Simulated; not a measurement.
# CH3Cl2FSSi: one molecule under many settings

How do the results and run time of CH3Cl2FSSi respond when the settings are drawn wide?

Computed with an electronic-structure code, Gaussian basis. Level: the settings change from run to run.

## (1) The geometry

The geometry comes from an earlier relaxation with PBE0-D4 in a triple-zeta def2 set; it is a stationary point, not always the lowest conformer.

SMILES `CS[Si](F)(Cl)Cl`, 9 atoms, charge 0, spin multiplicity 1.

Atoms are counted from 1 here; the program's logs count them from 0.

Bond lengths: C1–S2 1.820 Å, C1–H7 1.089 Å, C1–H8 1.089 Å, C1–H9 1.089 Å, S2–Si3 2.088 Å, Si3–F4 1.585 Å, Si3–Cl5 2.022 Å, Si3–Cl6 2.033 Å. Angles: S2–C1–H7 110.8°, S2–C1–H8 111.0°, S2–C1–H9 105.9°, H7–C1–H8 110.6°, H7–C1–H9 109.3°, H8–C1–H9 109.2°, C1–S2–Si3 99.3°, S2–Si3–F4 111.7°, S2–Si3–Cl5 108.1°, S2–Si3–Cl6 112.9°, F4–Si3–Cl5 108.5°, F4–Si3–Cl6 105.1°, Cl5–Si3–Cl6 110.5°.

## (2) PBE-QIDH/cc-pVDZ

Options: charge +1, multiplicity 2.

in.yaml

```yaml
crystal:
  periodic: [false, false, false]
  atoms:
    - {symbol: C, position_ang: [0.043649, -1.271290, 0.927426]}
    - {symbol: S, position_ang: [1.221204, -0.516654, -0.237737]}
    - {symbol: Si, position_ang: [0.051633, 1.075318, -0.913782]}
    - {symbol: F, position_ang: [-1.261154, 0.568918, -1.643046]}
    - {symbol: Cl, position_ang: [1.148959, 2.142906, -2.234635]}
    - {symbol: Cl, position_ang: [-0.606800, 2.270065, 0.594119]}
    - {symbol: H, position_ang: [-0.214046, -0.573626, 1.722688]}
    - {symbol: H, position_ang: [-0.852759, -1.611187, 0.411747]}
    - {symbol: H, position_ang: [0.557713, -2.130551, 1.356021]}
basis:
  gaussian: {orbitals: cc-pVDZ}
total_charge: 1
magnetization: {spin_polarized: true, initial_magnetization: 1}
hamiltonian: {xc: {name: PBE-QIDH}}
output: {forces: true}
```

Launch:

```sh
$ dft run in.yaml --threads 4 --pin off --events-out ev --progress --plain --max-ram 10444MiB
```

Output:

```text
Functional definition: PBE-QIDH
  name "PBE-QIDH"
  cite "Brémond, Sancho-García, Pérez-Jiménez & Adamo, J. Chem. Phys. 141, 031101 (2014) doi:10.1063/1.4890314"
  cite "Perdew, Burke & Ernzerhof, Phys. Rev. Lett. 77, 3865 (1996) doi:10.1103/PhysRevLett.77.3865"
  parameter a = 3^(-1/3)
  parameter c = 1/3
  exchange = (1 - a)*pbe_x + a*exact_x
  correlation = (1 - c)*pbe_c + c*(mp2_os + mp2_ss)
1154 factors; integrals over basis functions are off by at most 8.6e-4 eV
mean field evaluation 1: about -47512.5278 eV, gradient 3.3e1 eV
mean field evaluation 2: about -47512.6171 eV, gradient 3.3e1 eV
mean field evaluation 4: about -47517.1702 eV, gradient 2.7e0 eV
mean field evaluation 8: about -47517.2469 eV, gradient 1.7e-1 eV
mean field evaluation 16: about -47517.2477 eV, gradient 2.9e-3 eV
mean field -47517.24774479 eV, -1746.2266462737 hartree, gradient 4.1e-6 eV, S^2 0.757659; 0 other end points of the search recorded, 0 dependent functions left out
22 core orbitals not correlated: weight in the atoms' cores, before any rotation towards them, 1.000 or more for the frozen orbitals, at most 0.000 for the correlated occupied ones
reference -47517.24775506 eV, -1746.2266466512 hartree; 19, 18 occupied and 74, 75 virtual orbitals, 1154 factors
second order -24.50879072 eV of doubles, -0.00000000 eV of singles
the calculation of the forces begins
mean field evaluation 32: about -47517.2477 eV, gradient 4.1e-6 eV
Total energy: -47525.41735197 eV, -1746.5268738000 hartree
Atom 0 at     0.043649    -1.271290     0.927426 Å, force     0.730173    -0.456278    -0.020363 eV/Å
Atom 1 at     1.221204    -0.516654    -0.237737 Å, force     0.540489    -1.859381     1.198114 eV/Å
Atom 2 at     0.051633     1.075318    -0.913782 Å, force    -0.945632     4.132810    -0.883649 eV/Å
Atom 3 at    -1.261154     0.568918    -1.643046 Å, force    -0.661695    -1.131676    -0.378849 eV/Å
Atom 4 at     1.148959     2.142906    -2.234635 Å, force     0.064573    -0.506089     0.345358 eV/Å
Atom 5 at    -0.606800     2.270065     0.594119 Å, force     0.487879    -0.615596     0.017196 eV/Å
Atom 6 at    -0.214046    -0.573626     1.722688 Å, force    -0.049336     0.474273     0.080943 eV/Å
Atom 7 at    -0.852759    -1.611187     0.411747 Å, force    -0.312907     0.109066    -0.401949 eV/Å
Atom 8 at     0.557713    -2.130551     1.356021 Å, force     0.146456    -0.147129     0.043199 eV/Å
Dipole moment:     0.390575    -1.240497     0.745955 e Å
```

Run time: 11 s. Hardware: 4 threads of Arm Neoverse V2, shared host.

Largest force 4.331 eV/Å, ⟨S²⟩ 0.758.

## (3) RPBE/def2-SVP

in.yaml: that of step 2 with these lines changed.

```diff
@@ -13,6 +13,3 @@
 basis:
-  gaussian: {orbitals: cc-pVDZ}
-total_charge: 1
-magnetization: {spin_polarized: true, initial_magnetization: 1}
-hamiltonian: {xc: {name: PBE-QIDH}}
-output: {forces: true}
+  gaussian: {orbitals: def2-SVP}
+hamiltonian: {xc: {name: RPBE}}
```

Same command.

Output:

```text
Functional definition: RPBE
  name "RPBE"
  cite "Hammer, Hansen & Nørskov, Phys. Rev. B 59, 7413 (1999) doi:10.1103/PhysRevB.59.7413"
  cite "Perdew, Burke & Ernzerhof, Phys. Rev. Lett. 77, 3865 (1996) doi:10.1103/PhysRevLett.77.3865"
  parameter kappa = 0.804
  parameter beta = 0.06672455060314922
  exchange = rpbe_x(kappa = kappa, mu = beta*pi^2/3)
  correlation = pbe_c(beta = beta)
1271 factors; their error is unknown
mean field evaluation 1: about -47538.9326 eV, gradient 5.2e1 eV
mean field evaluation 2: about -47526.8375 eV, gradient 9.1e1 eV
mean field evaluation 4: about -47544.8020 eV, gradient 5.1e0 eV
mean field evaluation 8: about -47544.8550 eV, gradient 2.4e-1 eV
mean field evaluation 16: about -47544.7661 eV, gradient 2.1e-4 eV
mean field -47544.76607309 eV, -1747.2379261861 hartree, gradient 2.3e-5 eV, S^2 0.000000; 0 other end points of the search recorded, 0 dependent functions left out
reference -47544.76610440 eV, -1747.2379273367 hartree; 41, 41 occupied and 74, 74 virtual orbitals, 1271 factors
Total energy: -47544.76610440 eV, -1747.2379273367 hartree
```

Wall time 1.1 s (4 threads of Arm Neoverse V2, shared host).

## (4) CAM-B3LYP/6-31G

Set apart from the defaults: D3(BJ) dispersion.

in.yaml: that of step 3 with these lines changed.

```diff
@@ -13,3 +13,3 @@
 basis:
-  gaussian: {orbitals: def2-SVP}
-hamiltonian: {xc: {name: RPBE}}
+  gaussian: {orbitals: 6-31G}
+hamiltonian: {xc: {name: CAM-B3LYP}, dispersion: d3bj}
```

Same command.

Output:

```text
Functional definition: CAM-B3LYP
  name "CAM-B3LYP"
  cite "Yanai, Tew & Handy, Chem. Phys. Lett. 393, 51 (2004) doi:10.1016/j.cplett.2004.06.011"
  cite "Iikura, Tsuneda, Yanai & Hirao, J. Chem. Phys. 115, 3540 (2001) doi:10.1063/1.1383587"
  cite "Becke, Phys. Rev. A 38, 3098 (1988) doi:10.1103/PhysRevA.38.3098"
  cite "Lee, Yang & Parr, Phys. Rev. B 37, 785 (1988) doi:10.1103/PhysRevB.37.785"
  cite "Vosko, Wilk & Nusair, Can. J. Phys. 58, 1200 (1980) doi:10.1139/p80-159"
  parameter alpha = 0.19
  parameter beta = 0.46
  parameter omega = 0.33/bohr
  parameter ac = 0.81
  # Exact exchange under (alpha + beta erf(omega r))/r, Becke's under what is left of 1/r.
  exchange = (1 - alpha - beta)*b88_x + beta*b88_x_sr(omega) + alpha*exact_x + beta*exact_x_lr(omega)
  correlation = (1 - ac)*vwn5_c + ac*lyp_c
858 factors; integrals over basis functions are off by at most 1.9e-4 eV
346 factors; integrals over basis functions are off by at most 5.7e-6 eV
mean field evaluation 1: about -47555.2933 eV, gradient 3.9e1 eV
mean field evaluation 2: about -47555.4304 eV, gradient 4.4e1 eV
mean field evaluation 4: about -47558.8828 eV, gradient 1.0e0 eV
mean field evaluation 8: about -47559.0120 eV, gradient 1.0e-1 eV
mean field evaluation 16: about -47559.0121 eV, gradient 3.3e-5 eV
mean field -47559.01206209 eV, -1747.7614566256 hartree, gradient 3.3e-5 eV, S^2 0.000000; 0 other end points of the search recorded, 0 dependent functions left out
reference -47559.01218533 eV, -1747.7614611546 hartree; 41, 41 occupied and 35, 35 virtual orbitals, 858 factors
Total energy: -47559.29425772 eV, -1747.7718271238 hartree
```

Run time: 1.2 s. Hardware: 4 threads of Arm Neoverse V2, shared host.

## (5) PBEsol/aug-cc-pVTZ

Set apart from the defaults: a grid of angular degree 11, the search for lower states set to off.

in.yaml: that of step 4 with these lines changed.

```diff
@@ -13,3 +13,4 @@
 basis:
-  gaussian: {orbitals: 6-31G}
-hamiltonian: {xc: {name: CAM-B3LYP}, dispersion: d3bj}
+  gaussian: {orbitals: aug-cc-pVTZ, final_grid: {core_spheres: 5, valence_spheres: 4, degree: 11}}
+hamiltonian: {xc: {name: PBEsol}}
+scf: {lower_state_search: off}
```

Launched as before.

Output:

```text
Functional definition: PBEsol
  name "PBEsol"
  cite "Perdew et al., Phys. Rev. Lett. 100, 136406 (2008) doi:10.1103/PhysRevLett.100.136406"
  cite "Perdew, Burke & Ernzerhof, Phys. Rev. Lett. 77, 3865 (1996) doi:10.1103/PhysRevLett.77.3865"
  parent pbesol
  exchange = pbesol_x
  correlation = pbesol_c
these checks for a lower state are left out or cut short: stability, starts, cluster_reference, orbital_swaps, neighbouring_geometries, increment
1954 factors; their error is unknown
mean field evaluation 1: about -47456.4894 eV, gradient 6.7e1 eV
mean field evaluation 2: about -47437.0209 eV, gradient 1.1e2 eV
mean field evaluation 4: about -47465.6762 eV, gradient 8.9e0 eV
mean field evaluation 8: about -47465.8050 eV, gradient 1.5e0 eV
mean field evaluation 16: about -47465.7441 eV, gradient 1.6e-2 eV
mean field -47465.74412464 eV, -1744.3339231434 hartree, gradient 7.3e-6 eV, S^2 0.000000; 0 other end points of the search recorded, 0 dependent functions left out
reference -47465.74419560 eV, -1744.3339257514 hartree; 41, 41 occupied and 320, 320 virtual orbitals, 1954 factors
Total energy: -47465.74419560 eV, -1744.3339257514 hartree
Checks for a lower state left out: stability, starts, cluster_reference, orbital_swaps, neighbouring_geometries, increment
```

Wall time 2.3 s (4 threads of Arm Neoverse V2, shared host); peak memory 0.8 GiB.

## (6) B3LYP5/6-31G

Options: multiplicity 3, atoms shaken by 0.08 Å, high accuracy.

in.yaml

```yaml
crystal:
  periodic: [false, false, false]
  atoms:
    - {symbol: C, position_ang: [-0.100145, -1.265779, 0.830196]}
    - {symbol: S, position_ang: [1.174355, -0.516944, -0.238216]}
    - {symbol: Si, position_ang: [-0.031808, 1.028985, -0.767397]}
    - {symbol: F, position_ang: [-1.236703, 0.561856, -1.487447]}
    - {symbol: Cl, position_ang: [1.202214, 2.209926, -2.316251]}
    - {symbol: Cl, position_ang: [-0.495360, 2.245062, 0.583503]}
    - {symbol: H, position_ang: [-0.151966, -0.495375, 1.742130]}
    - {symbol: H, position_ang: [-0.745994, -1.672616, 0.405952]}
    - {symbol: H, position_ang: [0.538588, -2.097696, 1.331122]}
basis:
  gaussian: {orbitals: 6-31G}
magnetization: {spin_polarized: true, initial_magnetization: 2}
hamiltonian: {xc: {name: B3LYP5}}
accuracy: high
output: {forces: true}
```

Same command.

Output:

```text
Functional definition: B3LYP5
  name "B3LYP5"
  cite "Stephens, Devlin, Chabalowski & Frisch, J. Phys. Chem. 98, 11623 (1994) doi:10.1021/j100096a001"
  cite "Becke, Phys. Rev. A 38, 3098 (1988) doi:10.1103/PhysRevA.38.3098"
  cite "Lee, Yang & Parr, Phys. Rev. B 37, 785 (1988) doi:10.1103/PhysRevB.37.785"
  cite "Vosko, Wilk & Nusair, Can. J. Phys. 58, 1200 (1980) doi:10.1139/p80-159"
  parameter a0 = 0.2
  parameter ax = 0.72
  parameter ac = 0.81
  exchange = (1 - a0 - ax)*slater_x + ax*b88_x + a0*exact_x
  correlation = (1 - ac)*vwn5_c + ac*lyp_c
1809 factors; integrals over basis functions are off by at most 3.9e-9 eV
mean field evaluation 1: about -47535.6436 eV, gradient 3.8e1 eV
mean field evaluation 2: about -47523.8451 eV, gradient 6.0e1 eV
mean field evaluation 4: about -47538.5317 eV, gradient 2.2e1 eV
mean field evaluation 8: about -47543.0557 eV, gradient 2.1e0 eV
mean field evaluation 16: about -47543.2755 eV, gradient 1.4e-2 eV
mean field evaluation 32: about -47543.2755 eV, gradient 3.0e-4 eV
mean field evaluation 64: about -47543.1445 eV, gradient 6.4e-1 eV
mean field -47543.27554514 eV, -1747.1831502944 hartree, gradient 5.5e-8 eV, S^2 2.003809; 9 other end points of the search recorded, 0 dependent functions left out
the calculation of the forces begins
reference -47543.27558667 eV, -1747.1831518204 hartree; 42, 40 occupied and 34, 36 virtual orbitals, 1809 factors
Total energy: -47543.27558667 eV, -1747.1831518204 hartree
Atom 0 at    -0.100145    -1.265779     0.830196 Å, force    13.351881     4.304579    11.851730 eV/Å
Atom 1 at     1.174355    -0.516944    -0.238216 Å, force     3.011315    -3.156675     0.278450 eV/Å
Atom 2 at    -0.031808     1.028985    -0.767397 Å, force     8.130397     2.135999    -1.814279 eV/Å
Atom 3 at    -1.236703     0.561856    -1.487447 Å, force    -9.646626    -4.279742    -4.790113 eV/Å
Atom 4 at     1.202214     2.209926    -2.316251 Å, force     2.340453     2.328415    -3.383673 eV/Å
Atom 5 at    -0.495360     2.245062     0.583503 Å, force    -2.892825     5.351109     7.263829 eV/Å
Atom 6 at    -0.151966    -0.495375     1.742130 Å, force    -1.157805    -1.727141    -2.093357 eV/Å
Atom 7 at    -0.745994    -1.672616     0.405952 Å, force   -11.644364    -5.853336    -6.851948 eV/Å
Atom 8 at     0.538588    -2.097696     1.331122 Å, force    -1.492425     0.896792    -0.460639 eV/Å
Dipole moment:    -0.026910    -0.789476     0.623560 e Å
```

Wall time 15 s (4 threads of Arm Neoverse V2, shared host).

Largest force 18.365 eV/Å, dipole 4.83 D, ⟨S²⟩ 2.004.

(Part 1 of 2 ends here.)
